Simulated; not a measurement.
# NbTe2: lattice vibrations and screening, part 2 of 3

The task, for NbTe2: relax to small forces and stress, compute the phonons at Γ and, if it has a gap, its response to an electric field and read the electric field gradients at the nuclei.

DFT PBEsol, scalar-relativistic, plane waves, PAW.

### 3 Phonons at the zone centre

File input.yaml:

```yaml
crystal:
  lattice:
    - [7.2803335456, -1.7999370999, 0.0158293094]
    - [7.2803335456, 1.7999370999, 0.0158293094]
    - [-3.2119896521, 0.0, 8.7081685058]
  atoms:
    - { symbol: Nb, position: [0.3631782344, 0.3631782344, 0.7120069905] }
    - { symbol: Nb, position: [0.6368217656, 0.6368217656, 0.2879930095] }
    - { symbol: Nb, position: [0.0, 0.0, 0.0] }
    - { symbol: Te, position: [0.7034225802, 0.7034225802, 0.6188625402] }
    - { symbol: Te, position: [0.2965774198, 0.2965774198, 0.3811374598] }
    - { symbol: Te, position: [0.0009535686, 0.0009535686, 0.309153415] }
    - { symbol: Te, position: [0.9990464314, 0.9990464314, 0.690846585] }
    - { symbol: Te, position: [0.3494519144, 0.3494519144, 0.9912714617] }
    - { symbol: Te, position: [0.6505480856, 0.6505480856, 0.0087285383] }
basis:
  ecutwfc: 420
kpoints:
  mp_grid: { grid: [10, 10, 4] }
hamiltonian:
  xc: pbesol
scf:
  occupations: { method: fermi_dirac, width: 0.15 }
output:
  eigenvalues: true
phonons:
  method: dfpt
  eigenvectors: true
```

Run with:

```console
$ dft run input.yaml --threads 8 --pin off --max-ram 22528MiB --backend cpu --events-out ev --progress --plain --runs-dir out
```

Standard output:

```text
Warning: RAYON_NUM_THREADS=8 ignored (pool sized by the plan → 8); use --threads N
band count auto-derived: 83 (N_el = 135.0; filled up to band 68; 81 by the electrons, moments and atoms)
zone centre: on kpoints.mp_grid the ground state, and the responses unless they are solved on pairs of k-points, stand on 117 of the mesh's 400 k-points, reduced under 2 symmetry operations, with k and −k counted as one. Each operation leaves every solved displacement unchanged or reverses it
Engine: dft, aarch64-unknown-linux-gnu
Pseudopotentials: kind: paw
Pseudopotential: Nb, paw, valence charge 13, recommended cutoff 420 eV (normal), Nb.paw
Pseudopotential: Te, paw, valence charge 16, recommended cutoff 420 eV (normal), Te.paw
Functional definition: PBEsol
  exchange = pbesol_x
  correlation = pbesol_c
Crystal: 9 atoms, lattice volume = 228.409 Å³
Basis set: ecut = 420 eV, 4463 PW (Γ), exchange–correlation on 108×108×128 points (8 copies of the dense FFT grid, shifted against one another)
Bands: 83, of which v1, the nominal top of the filled ones, is band 68 counted from 1 (67 counted from 0)
Symmetry: 4 space group operations
k-points: 117 of 400 (irreducible under 2 space group operations, time reversal used)
Non-local potential: Nb, projectors of the file, l = 0: 3, l = 1: 2, l = 2: 2, l = 3: 1
Non-local potential: Te, projectors of the file, l = 0: 2, l = 1: 2, l = 2: 2, l = 3: 2
PAW form: soft (Blöchl's): semilocal exchange-correlation on the pseudo side does not see the compensation charge
PAW frozen core: Nb, regenerated for the run's functional, and the local potential with it (the file was generated under x = pbe(κ = 0.804, μ = 0.2195149727645171), c = pbe(β = 0.06672455060314922))
PAW frozen core: Te, regenerated for the run's functional, and the local potential with it (the file was generated under x = pbe(κ = 0.804, μ = 0.2195149727645171), c = pbe(β = 0.06672455060314922))
PAW one-centre angular grid: Nb, 590 points (default); XC on 64 Gauss nodes
PAW one-centre angular grid: Te, 590 points (default); XC on 64 Gauss nodes
Initial density: superposition of atomic densities (neutral atoms: chi_scale 0, normalization atom), corrected by the library's trained network
Initial wavefunctions: pseudopotential atomic-orbital guess
Functional: x = pbesol(κ = 0.804, μ = 0.12345679012345678), c = pbesol(β = 0.046)
SCF iter   1: F=—  HF=-54899.966061 eV  |F-HF|=—  |Δ(HF+E_count)|=         —  Δρ=4.58e-3  dr2=3.87e-2  ethr=1.77e-3  ⟨swp⟩=6.9  Hψ=39688  notcnv=0
preconditioner: auto → Kerker (q_TF=auto, 2.499 Å⁻¹)  [metal: Δε(μ)=0.008 eV  Ē_g=7.420 eV  σ=0.150 eV  W_gap=0.01  n_scr=64 (ndim 8)  ℏωp=17.5 eV  f_vac=0.008  D(μ)=3.72/eV (n_scr^D=12)]
SCF iter   2: F=—  HF=-54899.958628 eV  |F-HF|=—  |Δ(HF+E_count)|=   7.43e-3  Δρ=2.65e-3  dr2=1.42e-2  ethr=2.87e-5  ⟨swp⟩=2.2  Hψ=13679  notcnv=0
SCF iter   3: F=—  HF=-54899.956439 eV  |F-HF|=—  |Δ(HF+E_count)|=   2.19e-3  Δρ=4.54e-4  dr2=1.06e-3  ethr=1.05e-5  ⟨swp⟩=2.2  Hψ=13728  notcnv=0
SCF iter   4: F=—  HF=-54899.956262 eV  |F-HF|=—  |Δ(HF+E_count)|=   1.76e-4  Δρ=1.64e-4  dr2=1.68e-4  ethr=7.87e-7  ⟨swp⟩=2.7  Hψ=17352  notcnv=0
SCF iter   5: F=—  HF=-54899.956239 eV  |F-HF|=—  |Δ(HF+E_count)|=   2.28e-5  Δρ=7.23e-5  dr2=3.49e-5  ethr=1.24e-7  ⟨swp⟩=2.0  Hψ=17254  notcnv=0
SCF iter   6: F=—  HF=-54899.956232 eV  |F-HF|=—  |Δ(HF+E_count)|=   7.07e-6  Δρ=2.29e-5  dr2=3.63e-6  ethr=2.59e-8  ⟨swp⟩=3.0  Hψ=18234  notcnv=0
SCF iter   7: F=—  HF=-54899.956301 eV  |F-HF|=—  |Δ(HF+E_count)|=   6.86e-5  Δρ=7.18e-6  dr2=2.12e-7  ethr=2.69e-9  ⟨swp⟩=2.0  Hψ=11915  notcnv=0
SCF iter   8: F=—  HF=-54899.956301 eV  |F-HF|=—  |Δ(HF+E_count)|=   9.21e-9  Δρ=2.47e-6  dr2=2.89e-8  ethr=1.57e-10  ⟨swp⟩=2.9  Hψ=18486  notcnv=0
SCF iter   9: F=—  HF=-54899.956301 eV  |F-HF|=—  |Δ(HF+E_count)|=  1.02e-10  Δρ=7.97e-7  dr2=4.17e-9  ethr=2.14e-11  ⟨swp⟩=3.0  Hψ=19000  notcnv=0
SCF iter  10: F=—  HF=-54899.956301 eV  |F-HF|=—  |Δ(HF+E_count)|=  4.95e-10  Δρ=2.00e-7  dr2=3.87e-10  ethr=3.09e-12  ⟨swp⟩=2.5  Hψ=15261  notcnv=0
SCF iter  11: F=—  HF=-54899.956301 eV  |F-HF|=—  |Δ(HF+E_count)|=  5.09e-11  Δρ=7.44e-8  dr2=7.16e-11  ethr=1.00e-12  ⟨swp⟩=1.0  Hψ=9709  notcnv=0
SCF iter  12: F=-54899.956301 eV  HF=-54899.956301 eV  |F-HF|=7.28e-12  |Δ(HF+E_count)|=  7.28e-12  Δρ=3.28e-8  dr2=6.66e-12  ethr=1.00e-12  ⟨swp⟩=5.6  Hψ=42868  notcnv=0
SCF 1 converged in 12 iterations: F = -54899.956301 eV  dr2 = 6.66e-12
DFPT response loops at Γ: preconditioner auto → Kerker (q_TF=auto, 2.499 Å⁻¹) (partly filled bands, converged f_vac=0.007); β = 1.00, the filter's whole step (`scf.mixing.beta` (0.50) is not read by the response loops under this deck's `scf.mixing.preconditioner`; to damp them name `kerker` or `kerker_dos`, under which they read `scf.mixing.beta`, and type it under 1.00, their step now; both keys bind the ground state too); Broyden in place of MSR1
SCF converged after 12 iterations
Free energy (F): -54899.956301 eV
Harris-Foulkes:  -54899.956301 eV  (|F-HF|=7.28e-12)
Internal energy: -54899.672767 eV  (E = F + TS)
E sigma→0 (E₀):  -54899.814534 eV
Entropy (-TS):   -0.283534 eV (-31.504 meV/atom)
Fermi energy:    12.359669 eV
--- Per-component energies (eV) ---
  E_band       = -1662.619273
  E_kinetic    = 2272.857297
  E_local      = -9533.495683  (includes V_loc(G=0)·N_el)
  E_nonlocal   = -1480.516191
  E_hartree    = 5477.689408
  E_xc         = -1266.481160
  E_vxc        = -1266.445501  (∫ρ·V_xc dr)
  E_paw        = -36563.718179  (= ΣΔE_a)
  E_vpaw       = -2610.396915  (= ΣTr[D̂ρ^β])
  E_aug_tail   = -0.001107  (compensation charges beyond the density's cutoff)
  E_ewald      = -13808.822171
  E_core_change = 2.815018  (= ΣΔE_core)
  E_smearing   = -0.283534  (= −TS)
  E_closure    = 0.000000  (closes the sum)
  Σ components = -54899.956301   (vs F -54899.956301, Δ=0.00e0)
--- Band table (eV; the first three rows and the last of 117) ---
  k-point 0: bands = ["-42.5928", "-42.5780", "-42.5619", "-24.4264", "-24.4186", "-24.4172", "-24.4145", "-24.3701", "-24.3697", "-24.3659", "-24.3617", "-24.3583", "-24.3580", "-24.3527", "-24.3519", "-24.3439", "-24.3425", "-24.3272", "-24.3251", "-24.3205", "-24.3199", "-24.3084", "-24.3052", "-24.3047", "-24.2982", "-24.2975", "-24.2959", "-24.2808", "-24.2776", "-24.2634", "-24.2591", "-24.2540", "-24.2475", "-18.8369", "-18.7430", "-18.7394", "-18.7380", "-18.6928", "-18.6761", "-18.6530", "-18.6520", "-18.5215", "-0.6538", "0.4823", "0.7045", "1.1337", "1.2577", "1.6721", "6.4152", "7.4215", "7.4915", "7.7174", "8.2452", "8.7687", "9.7845", "10.0097", "10.3305", "10.4406", "10.6961", "11.0653", "11.1599", "11.1813", "11.6779", "11.7092", "11.8507", "12.0305", "12.2167", "12.6254", "13.0529", "13.1795", "13.2585", "14.1511", "14.2646", "14.4671", "14.9744", "14.9906", "15.2605", "15.4354", "15.7102", "15.9060", "16.1905", "16.6678", "17.2535"]
  k-point 1: bands = ["-42.5928", "-42.5781", "-42.5618", "-24.4264", "-24.4186", "-24.4172", "-24.4145", "-24.3721", "-24.3682", "-24.3651", "-24.3621", "-24.3583", "-24.3579", "-24.3526", "-24.3520", "-24.3439", "-24.3426", "-24.3278", "-24.3244", "-24.3206", "-24.3199", "-24.3084", "-24.3052", "-24.3047", "-24.2982", "-24.2975", "-24.2959", "-24.2808", "-24.2776", "-24.2633", "-24.2591", "-24.2540", "-24.2475", "-18.8410", "-18.7434", "-18.7412", "-18.7303", "-18.6920", "-18.6754", "-18.6535", "-18.6518", "-18.5241", "-0.5524", "0.1521", "0.8292", "1.1009", "1.4200", "1.6708", "6.5859", "7.0096", "7.3751", "7.7076", "8.6558", "9.0161", "9.5755", "9.9610", "10.3630", "10.4974", "10.6340", "10.9987", "11.0872", "11.3450", "11.6133", "11.6594", "11.7226", "12.1606", "12.2253", "12.4952", "12.9001", "13.2940", "13.3216", "14.0371", "14.1727", "14.4417", "14.9787", "15.0024", "15.3640", "15.5753", "15.6820", "15.9089", "16.1999", "16.6327", "17.2389"]
  k-point 2: bands = ["-42.5927", "-42.5782", "-42.5618", "-24.4264", "-24.4186", "-24.4172", "-24.4145", "-24.3731", "-24.3679", "-24.3638", "-24.3629", "-24.3584", "-24.3578", "-24.3525", "-24.3520", "-24.3438", "-24.3426", "-24.3282", "-24.3239", "-24.3206", "-24.3199", "-24.3083", "-24.3052", "-24.3046", "-24.2982", "-24.2976", "-24.2959", "-24.2808", "-24.2776", "-24.2633", "-24.2591", "-24.2540", "-24.2475", "-18.8449", "-18.7437", "-18.7413", "-18.7249", "-18.6911", "-18.6743", "-18.6539", "-18.6516", "-18.5268", "-0.2995", "-0.2245", "0.8236", "1.1558", "1.5156", "1.6733", "6.7734", "6.8928", "7.2693", "7.4589", "8.8333", "9.1381", "9.9211", "10.1384", "10.3527", "10.4177", "10.5186", "10.7089", "11.0716", "11.2678", "11.4768", "11.5974", "11.6670", "12.2573", "12.3395", "12.4562", "12.7992", "13.2926", "13.3835", "13.9881", "14.0396", "14.7922", "14.8157", "14.9585", "15.2367", "15.4674", "15.9147", "15.9884", "16.4321", "16.6263", "17.3496"]
  k-point 116: bands = ["-42.5928", "-42.5780", "-42.5619", "-24.4296", "-24.4176", "-24.4155", "-24.4141", "-24.3734", "-24.3664", "-24.3652", "-24.3639", "-24.3586", "-24.3575", "-24.3526", "-24.3507", "-24.3438", "-24.3426", "-24.3283", "-24.3238", "-24.3215", "-24.3208", "-24.3084", "-24.3047", "-24.3042", "-24.2981", "-24.2974", "-24.2950", "-24.2808", "-24.2777", "-24.2633", "-24.2590", "-24.2541", "-24.2475", "-18.8369", "-18.7431", "-18.7395", "-18.7380", "-18.6928", "-18.6760", "-18.6530", "-18.6520", "-18.5215", "-0.0457", "0.0507", "0.5435", "0.7304", "1.4489", "1.5441", "7.3702", "8.0306", "8.2266", "8.3450", "8.5242", "8.6890", "8.8203", "9.2182", "9.6948", "10.2019", "10.4153", "10.6068", "10.6592", "10.8855", "11.5252", "11.5455", "11.7329", "11.7894", "12.6128", "12.6215", "12.7479", "13.0003", "13.0823", "13.7344", "13.8786", "14.4248", "14.8725", "15.1774", "16.0215", "16.3489", "16.3718", "16.3944", "17.3942", "17.4100", "18.1115"]
--- Phonons (Γ-DFPT): 15 representative perturbations + reference, on 117 of 400 k-points (Σ response iterations 57) ---
  k mesh reduced under 2 symmetry operations, with k and −k counted as one. Each operation leaves every solved displacement unchanged or reverses it
  ASR residual: 1.792e-3 → 0.000e0 eV/Å²; symmetrization residual: 3.420e-5 eV/Å²
  ASR residual per site (eV/Å²): 1.79e-3 1.79e-3 1.60e-3 1.89e-4 1.89e-4 9.52e-5 9.52e-5 8.98e-5 8.98e-5
  Γ frequencies (cm⁻¹): 0.00 0.00 0.00 56.78 64.97 70.74 72.18 84.85 89.55 104.89 108.98 109.37 112.22 115.68 130.46 143.35 149.19 157.73 166.60 177.36 178.60 179.61 214.19 223.51 226.50 257.79 267.91
  non-analytic LO–TO correction: not included (Born effective charges unavailable; polar crystals: no LO–TO splitting at Γ)
```

Wall time 13 min (8 threads of Arm Neoverse V2, shared host); peak memory 6.7 GiB.

Optical levels at the zone centre, without the three acoustic modes (i: imaginary):

```
cm⁻¹   meV  modes
  57   7.0      1
  65   8.1      1
  71   8.8      1
  72   8.9      1
  85  10.5      1
  90  11.1      1
 105  13.0      1
 109  13.5      1
 109  13.6      1
 112  13.9      1
 116  14.3      1
 130  16.2      1
 143  17.8      1
 149  18.5      1
 158  19.6      1
 167  20.7      1
 177  22.0      1
 179  22.1      1
 180  22.3      1
 214  26.6      1
 224  27.7      1
 226  28.1      1
 258  32.0      1
 268  33.2      1
```

Displacements in the lowest optical mode (57 cm⁻¹), eigenvector over the root of the mass, scaled so that the longest move is 1.

```
atom      x     y      z
 Nb1   0.81  0.00  -0.26
 Nb2  -0.81  0.00   0.26
 Nb3   0.00  0.00   0.00
 Te4   0.62  0.00   0.12
 Te5  -0.62  0.00  -0.12
 Te6  -0.98  0.00  -0.21
 Te7   0.98  0.00   0.21
 Te8   0.11  0.00  -0.67
 Te9  -0.11  0.00   0.67
```

Displacements in the highest mode (268 cm⁻¹), eigenvector over the root of the mass, scaled so that the longest move is 1.

```
atom      x     y      z
 Nb1   0.77  0.00  -0.63
 Nb2   0.77  0.00  -0.63
 Nb3   0.72  0.00  -0.21
 Te4  -0.08  0.00   0.06
 Te5  -0.08  0.00   0.06
 Te6  -0.37  0.00   0.13
 Te7  -0.37  0.00   0.13
 Te8  -0.38  0.00   0.35
 Te9  -0.38  0.00   0.35
```

(Continued in part 3 of 3.)
